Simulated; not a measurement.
# Cs2NaLaCl6: relaxation and properties, part 2 of 3

This session takes Cs2NaLaCl6 and sets out to relax cell and atoms and see whether it has a gap, which orbitals make up the states near it and how charge is shared.

DFT PBEsol, scalar-relativistic, plane waves, PAW. The steps go on from the part before.

### Step 3. Full relaxation

input.yaml: that of step 2 with these lines changed.

```diff
@@ -23,3 +23,3 @@
 scf:
-  occupations: { method: gaussian, width: 0.1 }
+  occupations: { method: gaussian, width: 0.02 }
 output:
@@ -28 +28,10 @@
   eigenvalues: true
+  write_density: true
+  write_potential: true
+  elf: true
+  volumetric_format: npy
+relax:
+  adjacent_minimum: "off"
+  f_tol: 0.005
+  max_steps: 80
+  cell: { stress_tol: 0.05 }
```

Command:

```sh
dft run input.yaml --threads 4 --pin off --max-ram 10240MiB --backend cpu --events-out ev --progress --plain --runs-dir out
```

Output:

```text
Warning: RAYON_NUM_THREADS=4 ignored (pool sized by the plan → 4); use --threads N
Engine: dft, x86_64-unknown-linux-gnu
Pseudopotentials: kind: paw
Pseudopotential: Cs, paw, valence charge 9, recommended cutoff 420 eV (normal), Cs.paw
Pseudopotential: Na, paw, valence charge 9, recommended cutoff 420 eV (normal), Na.paw
Pseudopotential: La, paw, valence charge 11, recommended cutoff 420 eV (normal), La.paw
Pseudopotential: Cl, paw, valence charge 7, recommended cutoff 420 eV (normal), Cl.paw
Functional definition: PBEsol
  exchange = pbesol_x
  correlation = pbesol_c
Crystal: 10 atoms, lattice volume = 347.397 Å³
Basis set: ecut = 420 eV, 6855 PW (Γ), exchange–correlation on 108×108×108 points (8 copies of the dense FFT grid, shifted against one another)
Bands: 50, of which v1, the nominal top of the filled ones, is band 40 counted from 1 (39 counted from 0)
Symmetry: 48 space group operations
Space group: Fm-3m (ITA 225), of the structure as read, at distance tolerance 7.0e-5 Å
k-points: 8 of 64
Non-local potential: Cs, projectors of the file, l = 0: 3, l = 1: 2, l = 2: 2, l = 3: 2
Non-local potential: Na, projectors of the file, l = 0: 3, l = 1: 2, l = 2: 1
Non-local potential: La, projectors of the file, l = 0: 3, l = 1: 2, l = 2: 2, l = 3: 3
Non-local potential: Cl, projectors of the file, l = 0: 2, l = 1: 2, l = 2: 2
PAW form: soft (Blöchl's): semilocal exchange-correlation on the pseudo side does not see the compensation charge
PAW frozen core: Cs, regenerated for the run's functional, and the local potential with it (the file was generated under x = pbe(κ = 0.804, μ = 0.2195149727645171), c = pbe(β = 0.06672455060314922))
PAW frozen core: Na, regenerated for the run's functional, and the local potential with it (the file was generated under x = pbe(κ = 0.804, μ = 0.2195149727645171), c = pbe(β = 0.06672455060314922))
PAW frozen core: La, regenerated for the run's functional, and the local potential with it (the file was generated under x = pbe(κ = 0.804, μ = 0.2195149727645171), c = pbe(β = 0.06672455060314922))
PAW frozen core: Cl, regenerated for the run's functional, and the local potential with it (the file was generated under x = pbe(κ = 0.804, μ = 0.2195149727645171), c = pbe(β = 0.06672455060314922))
PAW one-centre angular grid: Cs, 194 points (default); XC on 64 Gauss nodes
PAW one-centre angular grid: Na, 110 points (default); XC on 64 Gauss nodes
PAW one-centre angular grid: La, 590 points (default); XC on 64 Gauss nodes
PAW one-centre angular grid: Cl, 110 points (default); XC on 64 Gauss nodes
Initial density: superposition of atomic densities (neutral atoms: chi_scale 0, normalization atom), corrected by the library's trained network
Initial wavefunctions: pseudopotential atomic-orbital guess
Functional: x = pbesol(κ = 0.804, μ = 0.12345679012345678), c = pbesol(β = 0.046)
SCF iter   1: F=—  HF=-25194.918941 eV  |F-HF|=—  |Δ(HF+E_count)|=         —  Δρ=3.06e-3  dr2=5.22e-2  ethr=1.77e-3  ⟨swp⟩=9.2  Hψ=1623  notcnv=0
preconditioner: auto → Resta (q_TF=auto, 2.136 Å⁻¹)  ε∞=3.7  [insulator: Δε(μ)=4.527 eV  Ē_g=9.938 eV  σ=0.020 eV  W_gap=1.00  n_scr=58 (ndim 8)  ℏωp=16.2 eV  f_vac=0.048  D(μ)=0.00/eV (n_scr^D=0)  ε∞_Penn≈3.7]
SCF iter   2: F=—  HF=-25194.898653 eV  |F-HF|=—  |Δ(HF+E_count)|=   2.03e-2  Δρ=1.07e-3  dr2=5.98e-3  ethr=6.53e-5  ⟨swp⟩=3.0  Hψ=827  notcnv=0  defer=24
SCF iter   3: F=—  HF=-25194.897630 eV  |F-HF|=—  |Δ(HF+E_count)|=   1.02e-3  Δρ=3.90e-4  dr2=6.82e-4  ethr=7.47e-6  ⟨swp⟩=2.2  Hψ=725  notcnv=0  defer=24
SCF iter   4: F=—  HF=-25194.897724 eV  |F-HF|=—  |Δ(HF+E_count)|=   9.46e-5  Δρ=1.07e-4  dr2=6.01e-5  ethr=8.52e-7  ⟨swp⟩=2.2  Hψ=667  notcnv=0  defer=24
SCF iter   5: F=—  HF=-25194.897690 eV  |F-HF|=—  |Δ(HF+E_count)|=   3.42e-5  Δρ=3.17e-5  dr2=3.82e-6  ethr=7.52e-8  ⟨swp⟩=2.0  Hψ=696  notcnv=0  defer=24
SCF iter   6: F=—  HF=-25194.897694 eV  |F-HF|=—  |Δ(HF+E_count)|=   3.69e-6  Δρ=1.09e-5  dr2=4.80e-7  ethr=4.78e-9  ⟨swp⟩=2.9  Hψ=707  notcnv=0  defer=24
SCF iter   7: F=-25194.897694 eV  HF=-25194.897694 eV  |F-HF|=3.12e-8  |Δ(HF+E_count)|=   4.25e-7  Δρ=2.43e-6  dr2=3.75e-8  ethr=1.25e-10  ⟨swp⟩=14.1  Hψ=2922  notcnv=0
SCF 1 converged in 7 iterations: F = -25194.897694 eV  dr2 = 3.75e-8
relax step   1: F+E_penalty+E_count = -25194.89769416 eV  Δ(F+E_penalty+E_count) = +0.000e0 eV  max|allowed force component| = 1.158e-1 eV/Å  Δτ_max = 0.0000 Å  P = -1.221 GPa  Ω = 347.397 Å³  (7 SCF iters, dr2 threshold 1.00e-7 eV, accepted)
Crystal: 10 atoms, lattice volume = 336.262 Å³
Basis set: ecut = 420 eV, 6615 PW (Γ), exchange–correlation on 108×108×108 points (8 copies of the dense FFT grid, shifted against one another)
Initial density: handed on by an earlier stage of this run
Initial wavefunctions: those handed on with the density
iter 1 solved again at ethr=4.58e-5 eV; its pass at ethr=3.10e-3 eV (dr2=3.66e-2 eV) is discarded
SCF iter   1: F=—  HF=-25194.959387 eV  |F-HF|=—  |Δ(HF+E_count)|=         —  Δρ=1.79e-3  dr2=3.81e-2  ethr=4.58e-5  ⟨swp⟩=1.1  Hψ=1774  notcnv=0
preconditioner: auto → Resta (q_TF=auto, 2.148 Å⁻¹)  ε∞=3.7  [insulator: Δε(μ)=4.681 eV  Ē_g=10.072 eV  σ=0.020 eV  W_gap=1.00  n_scr=58 (ndim 8)  ℏωp=16.5 eV  f_vac=0.038  D(μ)=0.00/eV (n_scr^D=0)  ε∞_Penn≈3.7]
SCF iter   2: F=—  HF=-25194.949409 eV  |F-HF|=—  |Δ(HF+E_count)|=   9.98e-3  Δρ=6.86e-4  dr2=2.35e-3  ethr=4.58e-5  ⟨swp⟩=4.0  Hψ=868  notcnv=0
SCF iter   3: F=—  HF=-25194.948727 eV  |F-HF|=—  |Δ(HF+E_count)|=   6.82e-4  Δρ=3.27e-4  dr2=5.47e-4  ethr=2.94e-6  ⟨swp⟩=2.0  Hψ=610  notcnv=0
SCF iter   4: F=—  HF=-25194.948501 eV  |F-HF|=—  |Δ(HF+E_count)|=   2.26e-4  Δρ=5.25e-5  dr2=1.56e-5  ethr=6.84e-7  ⟨swp⟩=2.0  Hψ=693  notcnv=0
SCF iter   5: F=-25194.948512 eV  HF=-25194.948511 eV  |F-HF|=6.45e-7  |Δ(HF+E_count)|=   1.02e-5  Δρ=1.71e-5  dr2=9.25e-7  ethr=1.25e-9  ⟨swp⟩=10.6  Hψ=3476  notcnv=0
SCF 2 converged in 5 iterations: F = -25194.948512 eV  dr2 = 9.25e-7
relax step   2: F+E_penalty+E_count = -25194.94851186 eV  Δ(F+E_penalty+E_count) = -5.082e-2 eV  max|allowed force component| = 1.852e-1 eV/Å  Δτ_max = 0.0147 Å  P = -0.283 GPa  Ω = 336.262 Å³  energy of the carried Pulay correction = +8.535e-5 eV  (5 SCF iters, dr2 threshold 1.00e-6 eV, accepted)
Crystal: 10 atoms, lattice volume = 323.273 Å³
Basis set: ecut = 420 eV, 6303 PW (Γ), exchange–correlation on 108×108×108 points (8 copies of the dense FFT grid, shifted against one another)
iter 1 solved again at ethr=2.45e-5 eV; its pass at ethr=3.10e-3 eV (dr2=1.96e-2 eV) is discarded
SCF iter   1: F=—  HF=-25194.985785 eV  |F-HF|=—  |Δ(HF+E_count)|=         —  Δρ=1.87e-3  dr2=2.05e-2  ethr=2.45e-5  ⟨swp⟩=2.0  Hψ=1921  notcnv=0
preconditioner: auto → Resta (q_TF=auto, 2.162 Å⁻¹)  ε∞=3.7  [insulator: Δε(μ)=4.791 eV  Ē_g=10.163 eV  σ=0.020 eV  W_gap=1.00  n_scr=58 (ndim 8)  ℏωp=16.8 eV  f_vac=0.034  D(μ)=0.00/eV (n_scr^D=0)  ε∞_Penn≈3.7]
SCF iter   2: F=—  HF=-25194.980369 eV  |F-HF|=—  |Δ(HF+E_count)|=   5.42e-3  Δρ=7.16e-4  dr2=1.85e-3  ethr=2.45e-5  ⟨swp⟩=3.0  Hψ=671  notcnv=0
SCF iter   3: F=—  HF=-25194.979853 eV  |F-HF|=—  |Δ(HF+E_count)|=   5.16e-4  Δρ=2.87e-4  dr2=3.65e-4  ethr=2.32e-6  ⟨swp⟩=2.2  Hψ=722  notcnv=0
SCF iter   4: F=—  HF=-25194.979711 eV  |F-HF|=—  |Δ(HF+E_count)|=   1.42e-4  Δρ=6.11e-5  dr2=2.24e-5  ethr=4.56e-7  ⟨swp⟩=2.0  Hψ=531  notcnv=0
SCF iter   5: F=-25194.979717 eV  HF=-25194.979716 eV  |F-HF|=1.01e-6  |Δ(HF+E_count)|=   4.15e-6  Δρ=2.01e-5  dr2=8.57e-7  ethr=1.25e-9  ⟨swp⟩=10.0  Hψ=3541  notcnv=0
SCF 3 converged in 5 iterations: F = -25194.979717 eV  dr2 = 8.57e-7
relax step   3: F+E_penalty+E_count = -25194.97971658 eV  Δ(F+E_penalty+E_count) = -3.120e-2 eV  max|allowed force component| = 1.460e-2 eV/Å  Δτ_max = 0.0423 Å  P = +0.088 GPa  Ω = 323.273 Å³  energy of the carried Pulay correction = +1.885e-4 eV  (5 SCF iters, dr2 threshold 1.00e-6 eV, accepted)
Crystal: 10 atoms, lattice volume = 325.338 Å³
Basis set: ecut = 420 eV, 6375 PW (Γ), exchange–correlation on 108×108×108 points (8 copies of the dense FFT grid, shifted against one another)
iter 1 solved again at ethr=8.21e-7 eV; its pass at ethr=3.10e-3 eV (dr2=6.57e-4 eV) is discarded
SCF iter   1: F=—  HF=-25194.980622 eV  |F-HF|=—  |Δ(HF+E_count)|=         —  Δρ=2.86e-4  dr2=6.13e-4  ethr=8.21e-7  ⟨swp⟩=2.0  Hψ=1737  notcnv=0
preconditioner: auto → Resta (q_TF=auto, 2.159 Å⁻¹)  ε∞=3.7  [insulator: Δε(μ)=4.869 eV  Ē_g=10.203 eV  σ=0.020 eV  W_gap=1.00  n_scr=58 (ndim 8)  ℏωp=16.7 eV  f_vac=0.036  D(μ)=0.00/eV (n_scr^D=0)  ε∞_Penn≈3.7]
SCF iter   2: F=—  HF=-25194.980461 eV  |F-HF|=—  |Δ(HF+E_count)|=   1.61e-4  Δρ=1.07e-4  dr2=4.35e-5  ethr=7.66e-7  ⟨swp⟩=2.0  Hψ=600  notcnv=0
SCF iter   3: F=—  HF=-25194.980457 eV  |F-HF|=—  |Δ(HF+E_count)|=   4.09e-6  Δρ=4.60e-5  dr2=8.77e-6  ethr=5.43e-8  ⟨swp⟩=2.2  Hψ=723  notcnv=0
SCF iter   4: F=—  HF=-25194.980378 eV  |F-HF|=—  |Δ(HF+E_count)|=   7.96e-5  Δρ=8.35e-6  dr2=4.17e-7  ethr=1.10e-8  ⟨swp⟩=2.1  Hψ=551  notcnv=0
SCF iter   5: F=—  HF=-25194.980378 eV  |F-HF|=—  |Δ(HF+E_count)|=   6.04e-8  Δρ=3.28e-6  dr2=2.15e-8  ethr=5.22e-10  ⟨swp⟩=2.8  Hψ=681  notcnv=0
SCF iter   6: F=-25194.980378 eV  HF=-25194.980378 eV  |F-HF|=2.14e-9  |Δ(HF+E_count)|=   2.09e-8  Δρ=1.00e-6  dr2=2.02e-9  ethr=2.40e-11  ⟨swp⟩=7.6  Hψ=2381  notcnv=0
SCF 4 converged in 6 iterations: F = -25194.980378 eV  dr2 = 2.02e-9
relax step   4: F+E_penalty+E_count = -25194.98037770 eV  Δ(F+E_penalty+E_count) = -6.611e-4 eV  max|allowed force component| = 8.667e-4 eV/Å  Δτ_max = 0.0049 Å  P = -0.012 GPa  Ω = 325.338 Å³  energy of the carried Pulay correction = +1.718e-4 eV  (6 SCF iters, dr2 threshold 1.92e-8 eV, accepted)
Initial wavefunctions: pseudopotential atomic-orbital guess (no wavefunctions were taken with the density)
iter 1 solved again at ethr=9.45e-7 eV; its pass at ethr=3.10e-3 eV (dr2=7.56e-4 eV) is discarded
SCF iter   1: F=—  HF=-25194.980271 eV  |F-HF|=—  |Δ(HF+E_count)|=         —  Δρ=1.30e-5  dr2=5.91e-8  ethr=9.45e-7  ⟨swp⟩=3.0  Hψ=2683  notcnv=0
eigensolver tolerance schedule: the retry pair's looser diagonalisation over-reported the residual by 12791.43 of it (diagonalisation noise at an unbounded share of the residual, at the tolerance the schedule requests for it); recorded, not acted on — ethr = c·dr2/N_el stays at c = 1.0e-1
preconditioner: auto → Resta (q_TF=auto, 2.159 Å⁻¹)  ε∞=3.7  [insulator: Δε(μ)=4.852 eV  Ē_g=10.192 eV  σ=0.020 eV  W_gap=1.00  n_scr=58 (ndim 8)  ℏωp=16.7 eV  f_vac=0.037  D(μ)=0.00/eV (n_scr^D=0)  ε∞_Penn≈3.7]
SCF iter   2: F=—  HF=-25194.980204 eV  |F-HF|=—  |Δ(HF+E_count)|=   6.72e-5  Δρ=6.95e-6  dr2=1.98e-8  ethr=7.39e-11  ⟨swp⟩=3.0  Hψ=1030  notcnv=0
SCF iter   3: F=—  HF=-25194.980204 eV  |F-HF|=—  |Δ(HF+E_count)|=   7.04e-8  Δρ=1.57e-6  dr2=5.31e-9  ethr=2.47e-11  ⟨swp⟩=2.0  Hψ=720  notcnv=0
SCF iter   4: F=—  HF=-25194.980204 eV  |F-HF|=—  |Δ(HF+E_count)|=   1.29e-9  Δρ=5.34e-7  dr2=6.94e-10  ethr=6.64e-12  ⟨swp⟩=2.0  Hψ=601  notcnv=0
SCF iter   5: F=-25194.980204 eV  HF=-25194.980204 eV  |F-HF|=7.28e-12  |Δ(HF+E_count)|=  1.09e-10  Δρ=8.65e-8  dr2=2.91e-11  ethr=1.00e-12  ⟨swp⟩=5.5  Hψ=2213  notcnv=0
SCF 5 converged in 5 iterations: F = -25194.980204 eV  dr2 = 2.91e-11
relax step   5: F+E_penalty+E_count = -25194.98020391 eV  Δ(F+E_penalty+E_count) = +1.738e-4 eV  max|allowed force component| = 8.909e-4 eV/Å  Δτ_max = 0.0000 Å  P = -0.012 GPa  Ω = 325.338 Å³  stress off target by 1.16e-2 GPa  SCF on the basis re-selected at this cell (its energy is not comparable with the rows above)  (5 SCF iters)
basis re-selected at this cell: Δ(F+E_penalty+E_count) = +1.738e-4 eV, ΔP = +0.000 GPa vs the last step (what re-selecting the basis moved, of the pressure what is left beyond the Pulay correction that the steps carried, after the strain that the cell walked since its last selection, with what the two solves' SCF thresholds leave and, on support functions, any second-order correction that the steps lacked; it is no measure of the basis error at this ecutwfc). This SCF's stress stands 1.16e-2 GPa from its target on what of the cell is left free (relax.cell.stress_tol is 5.00e-2 GPa) and its largest allowed force component is 8.91e-4 eV/Å (relax.f_tol is 5.00e-3 eV/Å): within both
SCF converged after 5 iterations
Free energy (F): -25194.980204 eV
Harris-Foulkes:  -25194.980204 eV  (|F-HF|=7.28e-12)
Internal energy: -25194.980204 eV  (E = F + TS)
E sigma→0 (E₀):  -25194.980204 eV
Fermi energy:    4.314629 eV
--- Per-component energies (eV) ---
  E_band       = -538.496655
  E_kinetic    = 1564.178343
  E_local      = -4098.156903  (includes V_loc(G=0)·N_el)
  E_nonlocal   = 450.261469
  E_hartree    = 1428.556503
  E_xc         = -1159.481119
  E_vxc        = -1179.185324  (∫ρ·V_xc dr)
  E_paw        = -19401.156729  (= ΣΔE_a)
  E_vpaw       = -132.708058  (= ΣTr[D̂ρ^β])
  E_aug_tail   = 0.000534  (compensation charges beyond the density's cutoff)
  E_ewald      = -3980.165417
  E_core_change = 0.983116  (= ΣΔE_core)
  E_smearing   = -0.000000  (= −TS)
  E_closure    = -0.000000  (closes the sum)
  Σ components = -25194.980204   (vs F -25194.980204, Δ=0.00e0)
--- Forces (eV/Å), atoms counted from 1 ---
  atom   1  Cs     0.00000000    -0.00000000    -0.00000000
  atom   2  Cs    -0.00000000     0.00000000     0.00000000
  atom   3  Na     0.00000000    -0.00000000    -0.00000000
  atom   4  La     0.00000000    -0.00000000    -0.00000000
  atom   5  Cl     0.00089090    -0.00000000     0.00000000
  atom   6  Cl     0.00000000    -0.00000000     0.00089090
  atom   7  Cl    -0.00089090     0.00000000    -0.00000000
  atom   8  Cl     0.00000000     0.00089090     0.00000000
  atom   9  Cl    -0.00000000    -0.00089090    -0.00000000
  atom  10  Cl    -0.00000000     0.00000000    -0.00089090
  max |Σ_I F_I| component: 3.25e-18 eV/Å
--- Stress (GPa, compression-positive) ---
       -0.011598      -0.000000      -0.000000
       -0.000000      -0.011598      -0.000000
       -0.000000       0.000000      -0.011598
  P = ⅓ Tr σ = -0.0116 GPa (-0.116 kbar)
--- Band table (eV; the first three rows and the last of 8) ---
  k-point 0: bands = ["-46.5796", "-27.9966", "-18.6769", "-18.6769", "-18.6769", "-17.1444", "-17.1354", "-12.4139", "-12.4139", "-12.4139", "-10.7746", "-10.5509", "-10.5509", "-9.8701", "-9.8701", "-9.8701", "-4.0417", "-4.0417", "-4.0417", "-3.9458", "-3.9458", "-3.9458", "-0.3258", "0.4778", "0.4778", "0.5533", "0.5533", "0.5533", "0.8073", "0.8073", "0.8073", "1.3605", "1.3605", "1.3605", "1.6524", "1.6524", "1.6524", "1.8888", "1.8888", "1.8888", "6.7404", "6.8383", "6.8383", "6.8383", "6.9261", "6.9261", "6.9261", "7.1103", "7.1103", "7.1103"]
  k-point 1: bands = ["-46.5796", "-27.9966", "-18.6769", "-18.6769", "-18.6769", "-17.1429", "-17.1365", "-12.4244", "-12.4117", "-12.4117", "-10.7199", "-10.5743", "-10.5743", "-9.9302", "-9.8468", "-9.8468", "-4.0166", "-4.0166", "-3.9847", "-3.9486", "-3.9486", "-3.9203", "-0.1450", "0.2856", "0.2856", "0.4699", "0.6195", "0.6195", "0.6913", "1.0545", "1.0545", "1.2336", "1.2336", "1.3201", "1.4288", "1.6159", "1.6159", "1.7734", "1.7734", "1.8062", "6.7478", "6.8228", "6.8228", "6.8475", "6.8854", "6.9356", "6.9356", "7.2430", "7.2745", "7.2745"]
  k-point 2: bands = ["-46.5796", "-27.9966", "-18.6769", "-18.6769", "-18.6769", "-17.1396", "-17.1395", "-12.4346", "-12.4094", "-12.4094", "-10.6562", "-10.5963", "-10.5963", "-9.9993", "-9.8248", "-9.8248", "-3.9738", "-3.9738", "-3.9689", "-3.9689", "-3.9104", "-3.9095", "0.0855", "0.1717", "0.1717", "0.4459", "0.6880", "0.7531", "0.7531", "0.7831", "0.9749", "0.9749", "1.3615", "1.3615", "1.5684", "1.5821", "1.5821", "1.5885", "1.5885", "1.6524", "6.7540", "6.8152", "6.8152", "6.8565", "6.8659", "6.9457", "6.9457", "7.3650", "7.4122", "7.4122"]
  k-point 7: bands = ["-46.5796", "-27.9966", "-18.6769", "-18.6769", "-18.6769", "-17.1394", "-17.1394", "-12.4190", "-12.4158", "-12.4158", "-10.6763", "-10.6393", "-10.5690", "-9.8764", "-9.8718", "-9.8718", "-3.9501", "-3.9495", "-3.9495", "-3.9478", "-3.9116", "-3.9091", "-0.2101", "0.1636", "0.4366", "0.4366", "0.5020", "0.9046", "0.9251", "0.9251", "1.1353", "1.1477", "1.1477", "1.2464", "1.2991", "1.3727", "1.4194", "1.4194", "1.6984", "1.6984", "6.7614", "6.8222", "6.8343", "6.8343", "6.9030", "6.9030", "6.9225", "7.4909", "7.4909", "7.6995"]
--- Relaxed structure (4 steps of the walk, 4 accepted, 1 SCFs on fresh bases) ---
  F+E_penalty+E_count = -25194.98020391 eV   max|allowed force component| = 8.909e-4 eV/Å   (the final SCF, on the basis selected at the relaxed cell)
  cell:  # Å, volume = 325.3380 Å³
    - [1.3120582984706144e-33, 5.458855744102683, 5.458855744102683]
    - [5.458855744102683, -6.8787522444090475e-34, 5.458855744102683]
    - [5.458855744102683, 5.458855744102683, -1.9107645123358466e-34]
  atoms:
    - { symbol: Cs, position: [0.7500000000000001, 0.7500000000000001, 0.7500000000000001] }
    - { symbol: Cs, position: [0.25, 0.25, 0.25] }
    - { symbol: Na, position: [0.5, 0.5, 0.5] }
    - { symbol: La, position: [1.8654465052808683e-19, -6.218155017602893e-20, -1.554538754400719e-20] }
    - { symbol: Cl, position: [0.7491772510376216, 0.25082274896237844, 0.25082274896237844] }
    - { symbol: Cl, position: [0.25082274896237844, 0.25082274896237844, 0.7491772510376216] }
    - { symbol: Cl, position: [0.2508227489623782, 0.7491772510376218, 0.7491772510376218] }
    - { symbol: Cl, position: [0.25082274896237844, 0.7491772510376216, 0.25082274896237844] }
    - { symbol: Cl, position: [0.7491772510376218, 0.2508227489623782, 0.7491772510376218] }
    - { symbol: Cl, position: [0.7491772510376218, 0.7491772510376218, 0.2508227489623782] }
```

Wall time 35 s (4 threads of Intel Xeon at 2.50GHz (Skylake/Cascade Lake), shared host); peak memory 0.94 GiB.

Relaxation path:

| step | E - E(step 1) (eV/cell) | largest force component (eV/Å) | pressure (GPa) | volume (Å³) |
| --- | --- | --- | --- | --- |
| 1 | 0.0000 | 0.1158 | -1.22 | 347.40 |
| 2 | -0.0508 | 0.1852 | -0.28 | 336.26 |
| 3 | -0.0820 | 0.0146 | 0.09 | 323.27 |
| 4 | -0.0827 | 0.0009 | -0.01 | 325.34 |
| 5 | -0.0825 | 0.0009 | -0.01 | 325.34 |

Step 1 is the start. Step 5 repeats the geometry before it on a plane-wave basis chosen anew for that cell, so its energy need not be comparable with the rows above.

Lengths and angles in the start's conventional setting:

|  | before | after | change |
| --- | --- | --- | --- |
| a (Å) | 11.159 | 10.918 | -2.2 % |
| b (Å) | 11.159 | 10.918 | -2.2 % |
| c (Å) | 11.159 | 10.918 | -2.2 % |
| volume (Å³/atom) | 34.74 | 32.53 | -6.3 % |
| shortest distance (Å) | 2.776 | 2.720 | -2.0 % |
| space group (0.01 Å) | Fm-3m | Fm-3m | same |

Forces and stress were held to the start's 48 operations: a distortion of lower symmetry was not tested.

Axes a, b and c in the maps are those of this run's conventional cell (a, b, c = 10.918, 10.918, 10.918 Å).

Density in a lattice plane of the grid's cell (edges 10.92 and 10.92 Å, at 0.000 of the third edge), which holds Na and La and Cl.

Ten even steps from ' ' (-0.20 e/Å³) to '@' (18.94 e/Å³):
```
                        ::                      
                                                
                                                
..                                              
                                                
                        ..                      
                                                
                                                
::                                              
@@--                                          --
::                                              
                                                
                                                
                        ..                      
                                                
..                                              
                                                
                                                
                        ::                      
                      --@@--                    
```
Columns run along the first of these edges and rows up along the second, over one cell in 24 and 20 even steps from the bottom left corner. Atoms in the plane (fractional): Na at (0.00, 0.50), Na at (0.50, 1.00), La at (0.00, 0.00), La at (0.50, 0.50), Cl at (0.25, 1.00), Cl at (0.75, 0.50), Cl at (0.00, 0.25), Cl at (0.50, 0.75), Cl at (0.25, 0.50), Cl at (0.75, 1.00), Cl at (0.00, 0.75), Cl at (0.50, 0.25).

ELF in the same plane.

Ten even steps from ' ' (0.00) to '@' (0.87):
```
##@@##..%%@@@@@@@@--  ++##++  --@@@@@@@@%%..##@@
**==..  ++%%@@%%++              ++%%@@%%++  ..==
****==    ::==::    ++%%@@%%++    ::==::    ==**
@@@@@@++          ++@@@@@@@@@@++          ++@@@@
::%%@@##..      ..##@@%%::%%@@##..      ..##@@%%
@@@@@@++          ++@@@@@@@@@@++          ++@@@@
@@%%++    ::==::    ==******==    ::==::    ++%%
        ++%%@@%%++  ..==**==..  ++%%@@%%++      
##++  --@@@@@@@@%%..##@@##@@##..%%@@@@@@@@--  ++
..**..==@@%%::%%@@::%%++  ++%%::@@%%::%%@@==..**
##++  --@@@@@@@@%%..##@@##@@##..%%@@@@@@@@--  ++
        ++%%@@%%++  ..==**==..  ++%%@@%%++      
@@%%++    ::==::    ==******==    ::==::    ++%%
@@@@@@++          ++@@@@@@@@@@++          ++@@@@
::%%@@##..      ..##@@%%::%%@@##..      ..##@@%%
@@@@@@++          ++@@@@@@@@@@++          ++@@@@
****==    ::==::    ++%%@@%%++    ::==::    ==**
**==..  ++%%@@%%++              ++%%@@%%++  ..==
##@@##..%%@@@@@@@@--  ++##++  --@@@@@@@@%%..##@@
  ++%%::@@%%::%%@@==..**..**..==@@%%::%%@@::%%++
```
Columns run along the first of these edges and rows up along the second, over one cell in 24 and 20 even steps from the bottom left corner. Atoms in the plane (fractional): Na at (0.00, 0.50), Na at (0.50, 1.00), La at (0.00, 0.00), La at (0.50, 0.50), Cl at (0.25, 1.00), Cl at (0.75, 0.50), Cl at (0.00, 0.25), Cl at (0.50, 0.75), Cl at (0.25, 0.50), Cl at (0.75, 1.00), Cl at (0.00, 0.75), Cl at (0.50, 0.25).

Both are smooth fields of the valence electrons: close to the nuclei they are not physical.

Maxima of ELF outside the ion cores: 0.88 in the shell around Cl, 0.8 Å from Cl.

[end of part 2 of 3]
